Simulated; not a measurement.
**H5N2PSi: one molecule under many settings**

Aim: run H5N2PSi under a spread of inputs, and see what each costs and gives.

Computed with an electronic-structure code, Gaussian basis. Level: the settings change from run to run.

### 1 The molecule

The geometry comes from an earlier relaxation with PBE0-D4 in a triple-zeta def2 set; it is a stationary point, not always the lowest conformer.

SMILES `N[SiH]1NP1`, 9 atoms, charge 0, spin multiplicity 1.

Atoms are counted from 1 here; the program's logs count them from 0.

Bond lengths: N1–Si2 1.697 Å, N1–H5 1.007 Å, N1–H6 1.006 Å, Si2–N3 1.687 Å, Si2–P4 2.197 Å, Si2–H7 1.480 Å, N3–P4 1.790 Å, N3–H8 1.005 Å, P4–H9 1.432 Å. Angles: Si2–N1–H5 121.7°, Si2–N1–H6 120.6°, H5–N1–H6 112.6°, N1–Si2–N3 117.4°, N1–Si2–P4 130.1°, N1–Si2–H7 107.2°, N3–Si2–P4 52.9°, N3–Si2–H7 121.8°, P4–Si2–H7 118.3°, Si2–N3–P4 78.3°, Si2–N3–H8 140.4°, P4–N3–H8 122.9°, Si2–P4–N3 48.8°, Si2–P4–H9 98.3°, N3–P4–H9 98.1°.

### 2 CAM-B3LYP/cc-pVTZ-DK

Options: D4 dispersion.

File in.yaml:

```yaml
crystal:
  periodic: [false, false, false]
  atoms:
    - {symbol: N, position_ang: [-1.033729, 1.196321, -0.268664]}
    - {symbol: Si, position_ang: [0.384649, 0.409982, 0.231951]}
    - {symbol: N, position_ang: [0.884569, -0.931524, -0.660535]}
    - {symbol: P, position_ang: [0.680605, -1.636998, 0.972227]}
    - {symbol: H, position_ang: [-1.834586, 0.683046, -0.597900]}
    - {symbol: H, position_ang: [-1.279963, 2.096819, 0.107191]}
    - {symbol: H, position_ang: [1.335405, 1.457814, 0.665370]}
    - {symbol: H, position_ang: [1.615498, -1.214306, -1.289281]}
    - {symbol: H, position_ang: [-0.663950, -2.107355, 0.822540]}
basis:
  gaussian: {orbitals: cc-pVTZ-DK}
hamiltonian: {xc: {name: CAM-B3LYP}, dispersion: d4}
output: {forces: true}
```

On the command line:

```console
$ dft run in.yaml --threads 2 --pin off --events-out ev --progress --plain --max-ram 4352MiB
```

Output, cut to the lines that bear on the results:

```text
Functional definition: CAM-B3LYP
  name "CAM-B3LYP"
  cite "Yanai, Tew & Handy, Chem. Phys. Lett. 393, 51 (2004) doi:10.1016/j.cplett.2004.06.011"
  cite "Iikura, Tsuneda, Yanai & Hirao, J. Chem. Phys. 115, 3540 (2001) doi:10.1063/1.1383587"
  cite "Becke, Phys. Rev. A 38, 3098 (1988) doi:10.1103/PhysRevA.38.3098"
  cite "Lee, Yang & Parr, Phys. Rev. B 37, 785 (1988) doi:10.1103/PhysRevB.37.785"
  cite "Vosko, Wilk & Nusair, Can. J. Phys. 58, 1200 (1980) doi:10.1139/p80-159"
[...]
  # Exact exchange under (alpha + beta erf(omega r))/r, Becke's under what is left of 1/r.
[...]
1211 factors; their error is unknown
292 factors; integrals over basis functions are off by at most 1.3e-5 eV
[...]
mean field -20269.81177498 eV, -744.9018433587 hartree, gradient 2.0e-5 eV, S^2 0.000000; 0 other end points of the search recorded, 0 dependent functions left out
[...]
reference -20269.81189865 eV, -744.9018479034 hartree; 24, 24 occupied and 174, 174 virtual orbitals, 1211 factors
Total energy: -20269.99315606 eV, -744.9085089905 hartree
Relativity: scalar
Atom 0 at    -1.033729     1.196321    -0.268664 Å, force    -0.109080     0.047218     0.026658 eV/Å
Atom 1 at     0.384649     0.409982     0.231951 Å, force     0.143763     0.138451    -0.021445 eV/Å
Atom 2 at     0.884569    -0.931524    -0.660535 Å, force     0.106210    -0.015718    -0.146199 eV/Å
Atom 3 at     0.680605    -1.636998     0.972227 Å, force    -0.122118    -0.131813     0.125113 eV/Å
Atom 4 at    -1.834586     0.683046    -0.597900 Å, force     0.033386     0.028652     0.001275 eV/Å
Atom 5 at    -1.279963     2.096819     0.107191 Å, force    -0.003292    -0.036143    -0.020632 eV/Å
Atom 6 at     1.335405     1.457814     0.665370 Å, force    -0.065183    -0.065562    -0.020283 eV/Å
Atom 7 at     1.615498    -1.214306    -1.289281 Å, force    -0.060461     0.034275     0.031167 eV/Å
Atom 8 at    -0.663950    -2.107355     0.822540 Å, force     0.076775     0.000639     0.024347 eV/Å
Dipole moment:    -0.232446     0.360168    -0.125274 e Å
```

Wall time 6 s (2 threads of Arm Neoverse V1, shared host); peak memory 0.54 GiB.

Largest force 0.219 eV/Å, dipole 2.15 D.

### 3 B2PLYP/aug-cc-pVDZ

Options: charge +1, multiplicity 2, relativity set to none.

Changes to in.yaml since step 2:

```diff
@@ -13,4 +13,5 @@
 basis:
-  gaussian: {orbitals: cc-pVTZ-DK}
-hamiltonian: {xc: {name: CAM-B3LYP}, dispersion: d4}
-output: {forces: true}
+  gaussian: {orbitals: aug-cc-pVDZ}
+total_charge: 1
+magnetization: {spin_polarized: true, initial_magnetization: 1}
+hamiltonian: {xc: {name: B2PLYP}, pseudopotentials: {relativity: none}}
```

The command is unchanged.

Output, cut to the lines that bear on the results:

```text
Functional definition: B2PLYP
  name "B2PLYP"
  cite "Grimme, J. Chem. Phys. 124, 034108 (2006) doi:10.1063/1.2148954"
  cite "Becke, Phys. Rev. A 38, 3098 (1988) doi:10.1103/PhysRevA.38.3098"
  cite "Lee, Yang & Parr, Phys. Rev. B 37, 785 (1988) doi:10.1103/PhysRevB.37.785"
[...]
1435 factors; integrals over basis functions are off by at most 8.4e-4 eV
[...]
mean field -20204.93622935 eV, -742.5177110310 hartree, gradient 4.2e-6 eV, S^2 0.776089; 4 other end points of the search recorded, 0 dependent functions left out
12 core orbitals not correlated: weight in the atoms' cores, before any rotation towards them, 1.000 or more for the frozen orbitals, at most 0.000 for the correlated occupied ones
reference -20204.93642193 eV, -742.5177181082 hartree; 12, 11 occupied and 121, 122 virtual orbitals, 1435 factors
second order -19.04945949 eV of doubles, -0.00000000 eV of singles
Total energy: -20210.07977599 eV, -742.7067328836 hartree
```

It took 29 s on 2 threads of Arm Neoverse V1, shared host; peak memory 0.64 GiB.

⟨S²⟩ 0.776.

### 4 LC-wPBE/6-31G*

Options: charge +1, multiplicity 2.

Changes to in.yaml since step 3:

```diff
@@ -13,5 +13,6 @@
 basis:
-  gaussian: {orbitals: aug-cc-pVDZ}
+  gaussian: {orbitals: "6-31G*"}
 total_charge: 1
 magnetization: {spin_polarized: true, initial_magnetization: 1}
-hamiltonian: {xc: {name: B2PLYP}, pseudopotentials: {relativity: none}}
+hamiltonian: {xc: {name: LC-wPBE}}
+output: {forces: true}
```

The command is unchanged.

Output, cut to the lines that bear on the results:

```text
Functional definition: LC-wPBE
  name "LC-wPBE"
  cite "Vydrov & Scuseria, J. Chem. Phys. 125, 234109 (2006) doi:10.1063/1.2409292"
  cite "Heyd & Scuseria, J. Chem. Phys. 120, 7274 (2004) doi:10.1063/1.1668634"
  cite "Ernzerhof & Perdew, J. Chem. Phys. 109, 3313 (1998) doi:10.1063/1.476928"
  cite "Perdew, Burke & Ernzerhof, Phys. Rev. Lett. 77, 3865 (1996) doi:10.1103/PhysRevLett.77.3865"
  parent pbe
[...]
996 factors; their error is unknown
306 factors; integrals over basis functions are off by at most 1.2e-5 eV
[...]
mean field -20210.98818649 eV, -742.7401163538 hartree, gradient 2.0e-5 eV, S^2 0.767210; 2 other end points of the search recorded, 0 dependent functions left out
[...]
reference -20210.98818650 eV, -742.7401163541 hartree; 24, 23 occupied and 54, 55 virtual orbitals, 996 factors
Total energy: -20210.98818650 eV, -742.7401163541 hartree
Atom 0 at    -1.033729     1.196321    -0.268664 Å, force     0.675353    -1.256460     0.762024 eV/Å
Atom 1 at     0.384649     0.409982     0.231951 Å, force     0.382820     3.437467    -1.092170 eV/Å
Atom 2 at     0.884569    -0.931524    -0.660535 Å, force    -0.233497    -1.556306     2.227188 eV/Å
Atom 3 at     0.680605    -1.636998     0.972227 Å, force    -1.050149     0.107669    -1.205574 eV/Å
Atom 4 at    -1.834586     0.683046    -0.597900 Å, force    -0.329292    -0.053328    -0.393925 eV/Å
Atom 5 at    -1.279963     2.096819     0.107191 Å, force    -0.063539     0.420145     0.099808 eV/Å
Atom 6 at     1.335405     1.457814     0.665370 Å, force    -0.092763    -0.407552     0.239369 eV/Å
Atom 7 at     1.615498    -1.214306    -1.289281 Å, force     0.060189     0.074879    -0.724901 eV/Å
Atom 8 at    -0.663950    -2.107355     0.822540 Å, force     0.650879    -0.766513     0.088181 eV/Å
Dipole moment:    -0.139130    -0.066852     0.124182 e Å
```

It took 7 s on 2 threads of Arm Neoverse V1, shared host.

Largest force 3.627 eV/Å, ⟨S²⟩ 0.767.

### 5 r2SCAN50/def2-SVP

This run has a grid of angular degree 23, D3(BJ) with three-body dispersion.

Changes to in.yaml since step 4:

```diff
@@ -13,6 +13,3 @@
 basis:
-  gaussian: {orbitals: "6-31G*"}
-total_charge: 1
-magnetization: {spin_polarized: true, initial_magnetization: 1}
-hamiltonian: {xc: {name: LC-wPBE}}
-output: {forces: true}
+  gaussian: {orbitals: def2-SVP, final_grid: {core_spheres: 8, valence_spheres: 7, degree: 23}}
+hamiltonian: {xc: {name: r2SCAN50}, dispersion: d3bjatm}
```

The command is unchanged.

Output, cut to the lines that bear on the results:

```text
Functional definition: r2SCAN50
  name "r2SCAN50"
  cite "Bursch, Neugebauer, Ehlert & Grimme, J. Chem. Phys. 156, 134105 (2022) doi:10.1063/5.0086040"
  cite "Furness, Kaplan, Ning, Perdew & Sun, J. Phys. Chem. Lett. 11, 8208 (2020) doi:10.1021/acs.jpclett.0c02405"
  cite "Furness, Kaplan, Ning, Perdew & Sun, J. Phys. Chem. Lett. 11, 9248 (2020) doi:10.1021/acs.jpclett.0c03077"
  parent r2scan
[...]
871 factors; integrals over basis functions are off by at most 1.1e-3 eV
[...]
mean field -20216.16030023 eV, -742.9301880277 hartree, gradient 3.3e-5 eV, S^2 0.000000; 0 other end points of the search recorded, 0 dependent functions left out
reference -20216.16030473 eV, -742.9301881933 hartree; 24, 24 occupied and 65, 65 virtual orbitals, 871 factors
Total energy: -20216.23679243 eV, -742.9329990642 hartree
```

Run time: 1.5 s. Hardware: 2 threads of Arm Neoverse V1, shared host.

### 6 SPW92/6-31G*

Options: charge -1, multiplicity 2.

Changes to in.yaml since step 5:

```diff
@@ -13,3 +13,5 @@
 basis:
-  gaussian: {orbitals: def2-SVP, final_grid: {core_spheres: 8, valence_spheres: 7, degree: 23}}
-hamiltonian: {xc: {name: r2SCAN50}, dispersion: d3bjatm}
+  gaussian: {orbitals: "6-31G*"}
+total_charge: -1
+magnetization: {spin_polarized: true, initial_magnetization: 1}
+hamiltonian: {xc: {name: SPW92}}
```

Same command.

Output:

```text
Functional definition: SPW92
  name "SPW92"
  cite "Dirac, Proc. Camb. Phil. Soc. 26, 376 (1930) doi:10.1017/S0305004100016108"
  cite "Slater, Phys. Rev. 81, 385 (1951) doi:10.1103/PhysRev.81.385"
  cite "Perdew & Wang, Phys. Rev. B 45, 13244 (1992) doi:10.1103/PhysRevB.45.13244"
  exchange = slater_x
  correlation = pw_c
996 factors; their error is unknown
mean field evaluation 1: about -20127.4512 eV, gradient 4.0e1 eV
mean field evaluation 2: about -20099.4103 eV, gradient 8.3e1 eV
mean field evaluation 4: about -20133.7915 eV, gradient 9.6e0 eV
mean field evaluation 8: about -20134.2468 eV, gradient 1.5e-1 eV
mean field evaluation 16: about -20134.1926 eV, gradient 1.5e-3 eV
mean field evaluation 32: about -20133.3959 eV, gradient 6.6e0 eV
mean field -20134.19258355 eV, -739.9179299994 hartree, gradient 2.8e-5 eV, S^2 0.750669; 6 other end points of the search recorded, 0 dependent functions left out
reference -20134.19261529 eV, -739.9179311658 hartree; 25, 24 occupied and 53, 54 virtual orbitals, 996 factors
Total energy: -20134.19261529 eV, -739.9179311658 hartree
```

Run time: 1.7 s. Hardware: 2 threads of Arm Neoverse V1, shared host.

⟨S²⟩ 0.751.

### 7 PBE-QIDH/aug-cc-pVTZ

This run has atoms shaken by 0.08 Å, a grid of angular degree 23, a point charge of 1.00 e beside it, high accuracy.

File in.yaml:

```yaml
crystal:
  periodic: [false, false, false]
  atoms:
    - {symbol: N, position_ang: [-0.901232, 1.187659, -0.173652]}
    - {symbol: Si, position_ang: [0.429531, 0.312127, 0.293606]}
    - {symbol: N, position_ang: [0.862691, -1.136758, -0.728770]}
    - {symbol: P, position_ang: [0.605402, -1.598431, 0.903793]}
    - {symbol: H, position_ang: [-1.982189, 0.643869, -0.428245]}
    - {symbol: H, position_ang: [-1.130406, 2.234597, 0.218978]}
    - {symbol: H, position_ang: [1.238221, 1.443244, 0.736070]}
    - {symbol: H, position_ang: [1.483056, -1.115985, -1.173117]}
    - {symbol: H, position_ang: [-0.721746, -2.140185, 0.885194]}
basis:
  gaussian: {orbitals: aug-cc-pVTZ, final_grid: {core_spheres: 8, valence_spheres: 7, degree: 23}, point_charges: [{charge: 1.00, position_ang: [5.893, -0.105, 0.655]}]}
hamiltonian: {xc: {name: PBE-QIDH}}
accuracy: high
```

The command is unchanged.

Output, cut to the lines that bear on the results:

```text
Functional definition: PBE-QIDH
  name "PBE-QIDH"
  cite "Brémond, Sancho-García, Pérez-Jiménez & Adamo, J. Chem. Phys. 141, 031101 (2014) doi:10.1063/1.4890314"
  cite "Perdew, Burke & Ernzerhof, Phys. Rev. Lett. 77, 3865 (1996) doi:10.1103/PhysRevLett.77.3865"
[...]
4659 factors; integrals over basis functions are off by at most 3.7e-9 eV
[...]
mean field -20203.56009324 eV, -742.4671389618 hartree, gradient 5.1e-8 eV, S^2 0.000000; 0 other end points of the search recorded, 0 dependent functions left out
12 core orbitals not correlated: weight in the atoms' cores, before any rotation towards them, 1.000 or more for the frozen orbitals, at most 0.000 for the correlated occupied ones
reference -20203.56009540 eV, -742.4671390410 hartree; 12, 12 occupied and 283, 283 virtual orbitals, 4659 factors
second order -21.97250547 eV of doubles, -0.00000000 eV of singles
Total energy: -20210.88426389 eV, -742.7362972685 hartree
```

Run time: 49 s. Hardware: 2 threads of Arm Neoverse V1, shared host; peak memory 2.9 GiB.

### 8 BHLYP/aug-cc-pVDZ

Options: charge +1, multiplicity 2, atoms shaken by 0.15 Å, relativity set to scalar.

File in.yaml:

```yaml
crystal:
  periodic: [false, false, false]
  atoms:
    - {symbol: N, position_ang: [-0.793789, 1.379172, -0.258319]}
    - {symbol: Si, position_ang: [0.415019, 0.276807, 0.271015]}
    - {symbol: N, position_ang: [0.599954, -0.820328, -0.769027]}
    - {symbol: P, position_ang: [0.517121, -1.383657, 1.045491]}
    - {symbol: H, position_ang: [-1.973706, 0.757479, -0.708087]}
    - {symbol: H, position_ang: [-1.340119, 1.989859, -0.048507]}
    - {symbol: H, position_ang: [1.479831, 1.326509, 0.654732]}
    - {symbol: H, position_ang: [1.924433, -1.129077, -1.171372]}
    - {symbol: H, position_ang: [-0.773252, -1.983310, 0.712485]}
basis:
  gaussian: {orbitals: aug-cc-pVDZ}
total_charge: 1
magnetization: {spin_polarized: true, initial_magnetization: 1}
hamiltonian: {xc: {name: BHLYP}, pseudopotentials: {relativity: scalar}}
```

Launched as before.

Output:

```text
Functional definition: BHLYP
  name "BHLYP"
  cite "Becke, J. Chem. Phys. 98, 1372 (1993) doi:10.1063/1.464304"
  cite "Becke, Phys. Rev. A 38, 3098 (1988) doi:10.1103/PhysRevA.38.3098"
  cite "Lee, Yang & Parr, Phys. Rev. B 37, 785 (1988) doi:10.1103/PhysRevB.37.785"
  parameter a = 0.5
  exchange = (1 - a)*b88_x + a*exact_x
  correlation = lyp_c
1608 factors; their error is unknown
mean field evaluation 1: about -20220.6446 eV, gradient 7.3e1 eV
mean field evaluation 2: about -20126.9063 eV, gradient 1.3e2 eV
mean field evaluation 4: about -20244.3350 eV, gradient 1.4e1 eV
mean field evaluation 8: about -20245.4831 eV, gradient 9.1e-1 eV
mean field evaluation 16: about -20245.7853 eV, gradient 1.7e-2 eV
mean field evaluation 32: about -20245.7853 eV, gradient 1.8e-5 eV
mean field -20245.78529611 eV, -744.0188865459 hartree, gradient 1.8e-5 eV, S^2 0.784721; 2 other end points of the search recorded, 0 dependent functions left out
reference -20245.78550237 eV, -744.0188941259 hartree; 24, 23 occupied and 121, 122 virtual orbitals, 1608 factors
Total energy: -20245.78550237 eV, -744.0188941259 hartree
Relativity: scalar
```

Wall time 19 s (2 threads of Arm Neoverse V1, shared host); peak memory 0.71 GiB.

⟨S²⟩ 0.785.

### 9 r2SCANh/cc-pVDZ

This run has charge -1, multiplicity 2, restricted open-shell orbitals, D3(BJ) dispersion, the search for lower states set to full.

File in.yaml:

```yaml
crystal:
  periodic: [false, false, false]
  atoms:
    - {symbol: N, position_ang: [-1.033729, 1.196321, -0.268664]}
    - {symbol: Si, position_ang: [0.384649, 0.409982, 0.231951]}
    - {symbol: N, position_ang: [0.884569, -0.931524, -0.660535]}
    - {symbol: P, position_ang: [0.680605, -1.636998, 0.972227]}
    - {symbol: H, position_ang: [-1.834586, 0.683046, -0.597900]}
    - {symbol: H, position_ang: [-1.279963, 2.096819, 0.107191]}
    - {symbol: H, position_ang: [1.335405, 1.457814, 0.665370]}
    - {symbol: H, position_ang: [1.615498, -1.214306, -1.289281]}
    - {symbol: H, position_ang: [-0.663950, -2.107355, 0.822540]}
basis:
  gaussian: {orbitals: cc-pVDZ}
total_charge: -1
magnetization: {spin_polarized: false, initial_magnetization: 1}
hamiltonian: {xc: {name: r2SCANh}, dispersion: d3bj}
scf: {lower_state_search: full}
```

Launched as before.

Output, cut to the lines that bear on the results:

```text
Warning: the engine holds no damping parameters fitted to this dispersion correction and functional, so the run takes those fitted to r2scanh beside the three-body term, which d3bj leaves out (hamiltonian.dispersion, under Limitations)
Functional definition: r2SCANh
  name "r2SCANh"
  cite "Bursch, Neugebauer, Ehlert & Grimme, J. Chem. Phys. 156, 134105 (2022) doi:10.1063/5.0086040"
  cite "Furness, Kaplan, Ning, Perdew & Sun, J. Phys. Chem. Lett. 11, 8208 (2020) doi:10.1021/acs.jpclett.0c02405"
  cite "Furness, Kaplan, Ning, Perdew & Sun, J. Phys. Chem. Lett. 11, 9248 (2020) doi:10.1021/acs.jpclett.0c03077"
  parent r2scan
[...]
863 factors; integrals over basis functions are off by at most 1.2e-3 eV
[...]
mean field -20222.47041515 eV, -743.1620804741 hartree, gradient 1.3e-5 eV, S^2 0.750000; 16 other end points of the search recorded, 0 dependent functions left out
reference -20222.47042565 eV, -743.1620808597 hartree; 25, 24 occupied and 64, 65 virtual orbitals, 863 factors
Total energy: -20222.53213045 eV, -743.1643484696 hartree
```

It took 38 s on 2 threads of Arm Neoverse V1, shared host.

### 10 RPBE/cc-pVDZ

Options: finite nuclei, D4 dispersion.

Changes to in.yaml since step 9:

```diff
@@ -13,6 +13,4 @@
 basis:
-  gaussian: {orbitals: cc-pVDZ}
-total_charge: -1
-magnetization: {spin_polarized: false, initial_magnetization: 1}
-hamiltonian: {xc: {name: r2SCANh}, dispersion: d3bj}
-scf: {lower_state_search: full}
+  gaussian: {orbitals: cc-pVDZ, nuclear_model: gaussian}
+hamiltonian: {xc: {name: RPBE}, dispersion: d4}
+output: {forces: true}
```

Same command.

Output, cut to the lines that bear on the results:

```text
Functional definition: RPBE
  name "RPBE"
  cite "Hammer, Hansen & Nørskov, Phys. Rev. B 59, 7413 (1999) doi:10.1103/PhysRevB.59.7413"
  cite "Perdew, Burke & Ernzerhof, Phys. Rev. Lett. 77, 3865 (1996) doi:10.1103/PhysRevLett.77.3865"
[...]
1186 factors; their error is unknown
[...]
mean field -20226.29595013 eV, -743.3026662913 hartree, gradient 1.6e-5 eV, S^2 0.000000; 0 other end points of the search recorded, 0 dependent functions left out
[...]
reference -20226.29598639 eV, -743.3026676238 hartree; 24, 24 occupied and 65, 65 virtual orbitals, 1186 factors
Total energy: -20227.05110669 eV, -743.3304177833 hartree
Atom 0 at    -1.033729     1.196321    -0.268664 Å, force    -0.240600     0.319028    -0.524547 eV/Å
Atom 1 at     0.384649     0.409982     0.231951 Å, force     0.356060     0.754956     0.695976 eV/Å
Atom 2 at     0.884569    -0.931524    -0.660535 Å, force    -0.151333    -0.412545    -1.152400 eV/Å
Atom 3 at     0.680605    -1.636998     0.972227 Å, force     0.560506    -0.833128     1.216659 eV/Å
Atom 4 at    -1.834586     0.683046    -0.597900 Å, force    -0.569453    -0.344912    -0.185547 eV/Å
Atom 5 at    -1.279963     2.096819     0.107191 Å, force    -0.206948     0.585187     0.294662 eV/Å
Atom 6 at     1.335405     1.457814     0.665370 Å, force     0.264265     0.331350     0.162860 eV/Å
Atom 7 at     1.615498    -1.214306    -1.289281 Å, force     0.557540    -0.198409    -0.455318 eV/Å
Atom 8 at    -0.663950    -2.107355     0.822540 Å, force    -0.570036    -0.201525    -0.052346 eV/Å
Dipole moment:    -0.262365     0.360794    -0.180236 e Å
```

Run time: 1.6 s. Hardware: 2 threads of Arm Neoverse V1, shared host.

Largest force 1.578 eV/Å, dipole 2.31 D.

### 11 The runs in one table

| level | charge | multiplicity | geometry | functions | energy (eV) | time |
| --- | --- | --- | --- | --- | --- | --- |
| CAM-B3LYP/cc-pVTZ-DK | 0 | 1 | relaxed | 198 | -20269.993 | 6 s |
| B2PLYP/aug-cc-pVDZ | 1 | 2 | relaxed | 145 | -20210.080 | 29 s |
| LC-wPBE/6-31G* | 1 | 2 | relaxed | 78 | -20210.988 | 7 s |
| r2SCAN50/def2-SVP | 0 | 1 | relaxed | 89 | -20216.237 | 1.5 s |
| SPW92/6-31G* | -1 | 2 | relaxed | 78 | -20134.193 | 1.7 s |
| PBE-QIDH/aug-cc-pVTZ | 0 | 1 | shaken, point charge | 307 | -20210.884 | 49 s |
| BHLYP/aug-cc-pVDZ | 1 | 2 | shaken | 145 | -20245.786 | 19 s |
| r2SCANh/cc-pVDZ | -1 | 2 | relaxed | 89 | -20222.532 | 38 s |
| RPBE/cc-pVDZ | 0 | 1 | relaxed | 89 | -20227.051 | 1.6 s |

### 12 Summary of results

```
                                         quantity                       value
                                             runs                           9
                                         quickest    r2SCAN50/def2-SVP, 1.5 s
                                          slowest  PBE-QIDH/aug-cc-pVTZ, 49 s
spread of total energies, same state and geometry                     53.8 eV
                  dipole, same state and geometry              2.15 to 2.31 D
```

**Reading.** Run time spans a factor of 32, from r2SCAN50/def2-SVP to PBE-QIDH/aug-cc-pVTZ. The jobs differ in tasks and options as well as level. Total energies at one charge and spin differ by 54 eV between levels, so only differences within one level mean anything. Some of these runs are scalar-relativistic and others not, which shifts the totals of all-electron atoms past neon by eV; core potentials, where a basis has them, take the core out of the total altogether. At the PBE0-D4/def2-TZVP geometry and in the same state, runs without warnings or point charges leave forces up to 1.58 eV/Å (RPBE/cc-pVDZ).
